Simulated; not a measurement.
# C₃H₆F₂Si: single points with varied inputs, part 2 of 2

Gaussian basis; the settings change from run to run. Earlier steps stand in the parts before.

**7. B3LYP/def2-TZVP**

This run has charge -1, multiplicity 2, D4 dispersion.

in.yaml

```yaml
crystal:
  periodic: [false, false, false]
  atoms:
    - {symbol: C, position_ang: [1.958883, 0.564346, -0.196886]}
    - {symbol: C, position_ang: [1.050602, -0.387437, -0.025736]}
    - {symbol: C, position_ang: [-0.202032, -0.244263, 0.774109]}
    - {symbol: Si, position_ang: [-1.670378, -0.023389, -0.338829]}
    - {symbol: F, position_ang: [-1.787481, -1.273687, -1.314614]}
    - {symbol: F, position_ang: [-3.004547, 0.013434, 0.526195]}
    - {symbol: H, position_ang: [1.864763, 1.534446, 0.281387]}
    - {symbol: H, position_ang: [2.832225, 0.403330, -0.817063]}
    - {symbol: H, position_ang: [1.187609, -1.342281, -0.527981]}
    - {symbol: H, position_ang: [-0.150379, 0.626158, 1.436635]}
    - {symbol: H, position_ang: [-0.381302, -1.125185, 1.400499]}
    - {symbol: H, position_ang: [-1.621063, 1.199329, -1.163615]}
basis:
  gaussian: {orbitals: def2-TZVP}
total_charge: -1
magnetization: {spin_polarized: true, initial_magnetization: 1}
hamiltonian: {xc: {name: B3LYP}, dispersion: d4}
output: {forces: true}
```

On the command line:

```console
> dft run in.yaml --threads 4 --pin off --events-out ev --progress --plain --max-ram 10444MiB
```

Output (excerpt; [...] marks lines left out):

```text
Functional definition: B3LYP
  name "B3LYP"
  cite "Stephens, Devlin, Chabalowski & Frisch, J. Phys. Chem. 98, 11623 (1994) doi:10.1021/j100096a001"
  cite "Becke, Phys. Rev. A 38, 3098 (1988) doi:10.1103/PhysRevA.38.3098"
  cite "Lee, Yang & Parr, Phys. Rev. B 37, 785 (1988) doi:10.1103/PhysRevB.37.785"
  cite "Vosko, Wilk & Nusair, Can. J. Phys. 58, 1200 (1980) doi:10.1139/p80-159"
[...]
1377 factors; their error is unknown
[...]
mean field -16526.67058554 eV, -607.3439418389 hartree, gradient 2.3e-5 eV, S^2 0.752924; 6 other end points of the search recorded, 0 dependent functions left out
[...]
reference -16526.67088859 eV, -607.3439529758 hartree; 29, 28 occupied and 199, 200 virtual orbitals, 1377 factors
Total energy: -16527.13300450 eV, -607.3609354223 hartree
Atom 0 at     1.958883     0.564346    -0.196886 Å, force     2.374478     2.562803    -0.163352 eV/Å
[...]
Atom 2 at    -0.202032    -0.244263     0.774109 Å, force    -0.087896     0.060891    -0.074814 eV/Å
Atom 3 at    -1.670378    -0.023389    -0.338829 Å, force     2.401085     1.368193     0.096221 eV/Å
Atom 4 at    -1.787481    -1.273687    -1.314614 Å, force    -0.759280    -0.952537    -0.394198 eV/Å
Atom 5 at    -3.004547     0.013434     0.526195 Å, force    -1.636026    -0.420065     0.341648 eV/Å
Atom 6 at     1.864763     1.534446     0.281387 Å, force     0.077796     0.058153    -0.020113 eV/Å
Atom 7 at     2.832225     0.403330    -0.817063 Å, force     0.045551     0.128946    -0.042612 eV/Å
Atom 8 at     1.187609    -1.342281    -0.527981 Å, force    -0.132984    -0.045953     0.033933 eV/Å
Atom 9 at    -0.150379     0.626158     1.436635 Å, force     0.161028    -0.017508     0.240523 eV/Å
Atom 10 at    -0.381302    -1.125185     1.400499 Å, force    -0.065878    -0.082763     0.242111 eV/Å
Atom 11 at    -1.621063     1.199329    -1.163615 Å, force    -0.115488    -0.050119    -0.180070 eV/Å
Dipole moment:    -0.855070    -0.203657     0.128776 e Å
```

It took 21 s on 4 threads of Arm Neoverse N1, shared host; peak memory 0.84 GiB.

Largest force 3.498 eV/Å, ⟨S²⟩ 0.753.

**8. r2SCANh/def2-mTZVP**

in.yaml: that of step 7 with these lines changed.

```diff
@@ -16,6 +16,4 @@
 basis:
-  gaussian: {orbitals: def2-TZVP}
-total_charge: -1
-magnetization: {spin_polarized: true, initial_magnetization: 1}
-hamiltonian: {xc: {name: B3LYP}, dispersion: d4}
+  gaussian: {orbitals: def2-mTZVP}
+hamiltonian: {xc: {name: r2SCANh}}
 output: {forces: true}
```

The command is unchanged.

Output (excerpt; [...] marks lines left out):

```text
Functional definition: r2SCANh
  name "r2SCANh"
  cite "Bursch, Neugebauer, Ehlert & Grimme, J. Chem. Phys. 156, 134105 (2022) doi:10.1063/5.0086040"
  cite "Furness, Kaplan, Ning, Perdew & Sun, J. Phys. Chem. Lett. 11, 8208 (2020) doi:10.1021/acs.jpclett.0c02405"
  cite "Furness, Kaplan, Ning, Perdew & Sun, J. Phys. Chem. Lett. 11, 9248 (2020) doi:10.1021/acs.jpclett.0c03077"
  parent r2scan
[...]
1218 factors; integrals over basis functions are off by at most 1.1e-3 eV
[...]
mean field -16521.21550032 eV, -607.1434711547 hartree, gradient 2.5e-5 eV, S^2 0.000000; 0 other end points of the search recorded, 0 dependent functions left out
[...]
reference -16521.21551161 eV, -607.1434715696 hartree; 28, 28 occupied and 107, 107 virtual orbitals, 1218 factors
Total energy: -16521.21551161 eV, -607.1434715696 hartree
[...]
Atom 2 at    -0.202032    -0.244263     0.774109 Å, force    -0.079749     0.005598     0.039476 eV/Å
Atom 3 at    -1.670378    -0.023389    -0.338829 Å, force     0.163387     0.231237    -0.088446 eV/Å
Atom 4 at    -1.787481    -1.273687    -1.314614 Å, force    -0.012257    -0.162069    -0.109591 eV/Å
Atom 5 at    -3.004547     0.013434     0.526195 Å, force    -0.171060    -0.007579     0.111332 eV/Å
Atom 6 at     1.864763     1.534446     0.281387 Å, force     0.017927    -0.019704    -0.015133 eV/Å
Atom 7 at     2.832225     0.403330    -0.817063 Å, force    -0.019336     0.018473     0.019114 eV/Å
Atom 8 at     1.187609    -1.342281    -0.527981 Å, force    -0.005682     0.004924     0.014984 eV/Å
Atom 9 at    -0.150379     0.626158     1.436635 Å, force     0.036692    -0.047885     0.009638 eV/Å
Atom 10 at    -0.381302    -1.125185     1.400499 Å, force     0.039121     0.028480     0.008838 eV/Å
Atom 11 at    -1.621063     1.199329    -1.163615 Å, force    -0.007491    -0.051766     0.037172 eV/Å
Dipole moment:     0.334327     0.159259     0.135958 e Å
```

Run time: 6 s. Hardware: 4 threads of Arm Neoverse N1, shared host; peak memory 0.48 GiB.

Largest force 0.297 eV/Å, dipole 1.89 D.

**9. CCSD/def2-SVP**

Options: atoms shaken by 0.08 Å, a grid of angular degree 47.

in.yaml

```yaml
crystal:
  periodic: [false, false, false]
  atoms:
    - {symbol: C, position_ang: [1.836605, 0.527786, -0.183063]}
    - {symbol: C, position_ang: [1.182976, -0.388344, 0.092526]}
    - {symbol: C, position_ang: [-0.126652, -0.162608, 0.916756]}
    - {symbol: Si, position_ang: [-1.620656, 0.100396, -0.416024]}
    - {symbol: F, position_ang: [-1.732812, -1.191748, -1.326187]}
    - {symbol: F, position_ang: [-3.172961, -0.072054, 0.692645]}
    - {symbol: H, position_ang: [1.820553, 1.506446, 0.222125]}
    - {symbol: H, position_ang: [2.801954, 0.415110, -0.709498]}
    - {symbol: H, position_ang: [1.318697, -1.399883, -0.616197]}
    - {symbol: H, position_ang: [-0.278753, 0.613367, 1.495318]}
    - {symbol: H, position_ang: [-0.326926, -1.218056, 1.419044]}
    - {symbol: H, position_ang: [-1.671566, 1.232888, -1.128362]}
basis:
  gaussian: {orbitals: def2-SVP, final_grid: {core_spheres: 20, valence_spheres: 16, degree: 47}}
hamiltonian: {xc: {name: HF}}
correlation: {method: ccsd}
```

Launched as before.

Output (excerpt; [...] marks lines left out):

```text
Functional definition: HF
  name "HF"
  cite "Fock, Z. Phys. 61, 126 (1930) doi:10.1007/BF01340294"
  parent pbe
[...]
1167 factors; integrals over basis functions are off by at most 1.2e-3 eV
[...]
mean field -16449.99093462 eV, -604.5260166429 hartree, gradient 9.5e-7 eV, S^2 0.000000; 0 other end points of the search recorded, 0 dependent functions left out
10 core orbitals not correlated: weight in the atoms' cores, before any rotation towards them, 1.000 or more for the frozen orbitals, at most 0.000 for the correlated occupied ones
reference -16449.99093462 eV, -604.5260166429 hartree; 18, 18 occupied and 90, 90 virtual orbitals, 1167 factors
second order -23.75584697 eV of doubles, -0.00000000 eV of singles
cycle   1  -24.32609536 eV  change   -5.7e-1 eV  update   1.1e-1
[...]
cycle   9  -25.06723165 eV  change    9.4e-6 eV  update   2.8e-5
Total energy: -16475.05816627 eV, -605.4472204150 hartree
```

Run time: 8 s. Hardware: 4 threads of Arm Neoverse N1, shared host; peak memory 0.68 GiB.

T1 0.012.

**10. revPBE0/def2-TZVPP**

Options: multiplicity 3, density fitting with def2-universal-jkfit, a grid of angular degree 11, finite nuclei, D4 dispersion, relativity set to scalar, the search for lower states set to full.

in.yaml

```yaml
crystal:
  periodic: [false, false, false]
  atoms:
    - {symbol: C, position_ang: [1.958883, 0.564346, -0.196886]}
    - {symbol: C, position_ang: [1.050602, -0.387437, -0.025736]}
    - {symbol: C, position_ang: [-0.202032, -0.244263, 0.774109]}
    - {symbol: Si, position_ang: [-1.670378, -0.023389, -0.338829]}
    - {symbol: F, position_ang: [-1.787481, -1.273687, -1.314614]}
    - {symbol: F, position_ang: [-3.004547, 0.013434, 0.526195]}
    - {symbol: H, position_ang: [1.864763, 1.534446, 0.281387]}
    - {symbol: H, position_ang: [2.832225, 0.403330, -0.817063]}
    - {symbol: H, position_ang: [1.187609, -1.342281, -0.527981]}
    - {symbol: H, position_ang: [-0.150379, 0.626158, 1.436635]}
    - {symbol: H, position_ang: [-0.381302, -1.125185, 1.400499]}
    - {symbol: H, position_ang: [-1.621063, 1.199329, -1.163615]}
basis:
  gaussian: {orbitals: def2-TZVPP, fitting: {mean_field: def2-universal-jkfit}, final_grid: {core_spheres: 5, valence_spheres: 4, degree: 11}, nuclear_model: gaussian}
magnetization: {spin_polarized: true, initial_magnetization: 2}
hamiltonian: {xc: {name: revPBE0}, dispersion: d4, pseudopotentials: {relativity: scalar}}
scf: {lower_state_search: full}
output: {forces: true}
```

Launched as before.

Output (excerpt; [...] marks lines left out):

```text
Functional definition: revPBE0
  name "revPBE0"
  cite "Zhang & Yang, Phys. Rev. Lett. 80, 890 (1998) doi:10.1103/PhysRevLett.80.890"
  cite "Adamo & Barone, J. Chem. Phys. 110, 6158 (1999) doi:10.1063/1.478522"
  cite "Perdew, Burke & Ernzerhof, Phys. Rev. Lett. 77, 3865 (1996) doi:10.1103/PhysRevLett.77.3865"
[...]
615 factors; integrals over basis functions are off by at most 1.6e0 eV
[...]
mean field -16538.13442586 eV, -607.7652302004 hartree, gradient 8.5e-5 eV, S^2 2.009394; 8 other end points of the search recorded, 0 dependent functions left out
[...]
reference -16538.13445792 eV, -607.7652313785 hartree; 29, 27 occupied and 252, 254 virtual orbitals, 615 factors
Total energy: -16538.72008635 eV, -607.7867528262 hartree
Relativity: scalar
Atom 0 at     1.958883     0.564346    -0.196886 Å, force     6.333371     7.111128    -1.068231 eV/Å
[...]
Atom 2 at    -0.202032    -0.244263     0.774109 Å, force     1.028538     0.147225    -0.027276 eV/Å
Atom 3 at    -1.670378    -0.023389    -0.338829 Å, force     0.150487     0.079380    -0.175311 eV/Å
Atom 4 at    -1.787481    -1.273687    -1.314614 Å, force    -0.109733     0.001225    -0.033263 eV/Å
Atom 5 at    -3.004547     0.013434     0.526195 Å, force    -0.235293    -0.019264     0.068625 eV/Å
Atom 6 at     1.864763     1.534446     0.281387 Å, force     0.105108    -0.075013    -0.120986 eV/Å
Atom 7 at     2.832225     0.403330    -0.817063 Å, force     0.031034     0.143844     0.060937 eV/Å
Atom 8 at     1.187609    -1.342281    -0.527981 Å, force    -0.024158     0.004424     0.132995 eV/Å
Atom 9 at    -0.150379     0.626158     1.436635 Å, force    -0.081078    -0.011843     0.047098 eV/Å
Atom 10 at    -0.381302    -1.125185     1.400499 Å, force    -0.163977    -0.052993     0.005605 eV/Å
Atom 11 at    -1.621063     1.199329    -1.163615 Å, force    -0.008884    -0.033024    -0.022439 eV/Å
Dipole moment:     0.351837     0.136031     0.132551 e Å
```

Wall time 54 s (4 threads of Arm Neoverse N1, shared host); peak memory 0.84 GiB.

Largest force 10.191 eV/Å, dipole 1.92 D, ⟨S²⟩ 2.009.

**11. The runs in one table**

| level | charge | multiplicity | geometry | functions | energy (eV) | time |
| --- | --- | --- | --- | --- | --- | --- |
| PBE0-DH/aug-cc-pVDZ | 0 | 1 | scaled | 196 | -16498.685 | 15 s |
| revPBE/STO-3G | 0 | 1 | relaxed | 40 | -16307.628 | 2.7 s |
| revPBE0/aug-pcseg-2 | 0 | 1 | relaxed | 418 | -16522.472 | 17 s |
| B2GP-PLYP/6-31++G** | 0 | 1 | relaxed, point charge | 154 | -16509.502 | 12 s |
| wB97X-V/6-31G | 0 | 1 | relaxed | 70 | -16514.735 | 7.5 s |
| B3LYP/def2-TZVP | -1 | 2 | relaxed | 228 | -16527.133 | 21 s |
| r2SCANh/def2-mTZVP | 0 | 1 | relaxed | 135 | -16521.216 | 6 s |
| CCSD/def2-SVP | 0 | 1 | shaken | 118 | -16475.058 | 8 s |
| revPBE0/def2-TZVPP | 0 | 3 | relaxed | 281 | -16538.720 | 54 s |

**12. Results**

The summary covers parts 1 to 2.

```
                                         quantity                     value
                                             runs                         9
                                         quickest      revPBE/STO-3G, 2.7 s
                                          slowest  revPBE0/def2-TZVPP, 54 s
spread of total energies, same state and geometry                  214.8 eV
                  dipole, same state and geometry            0.32 to 1.89 D
```

**Reading.** Run time spans a factor of 20, from revPBE/STO-3G to revPBE0/def2-TZVPP. The jobs differ in tasks and options as well as level. At the PBE0-D4/def2-TZVP geometry and in the same state, runs without warnings or point charges leave forces up to 2.53 eV/Å (revPBE/STO-3G), against 4.9 eV/Å where the atoms were moved.
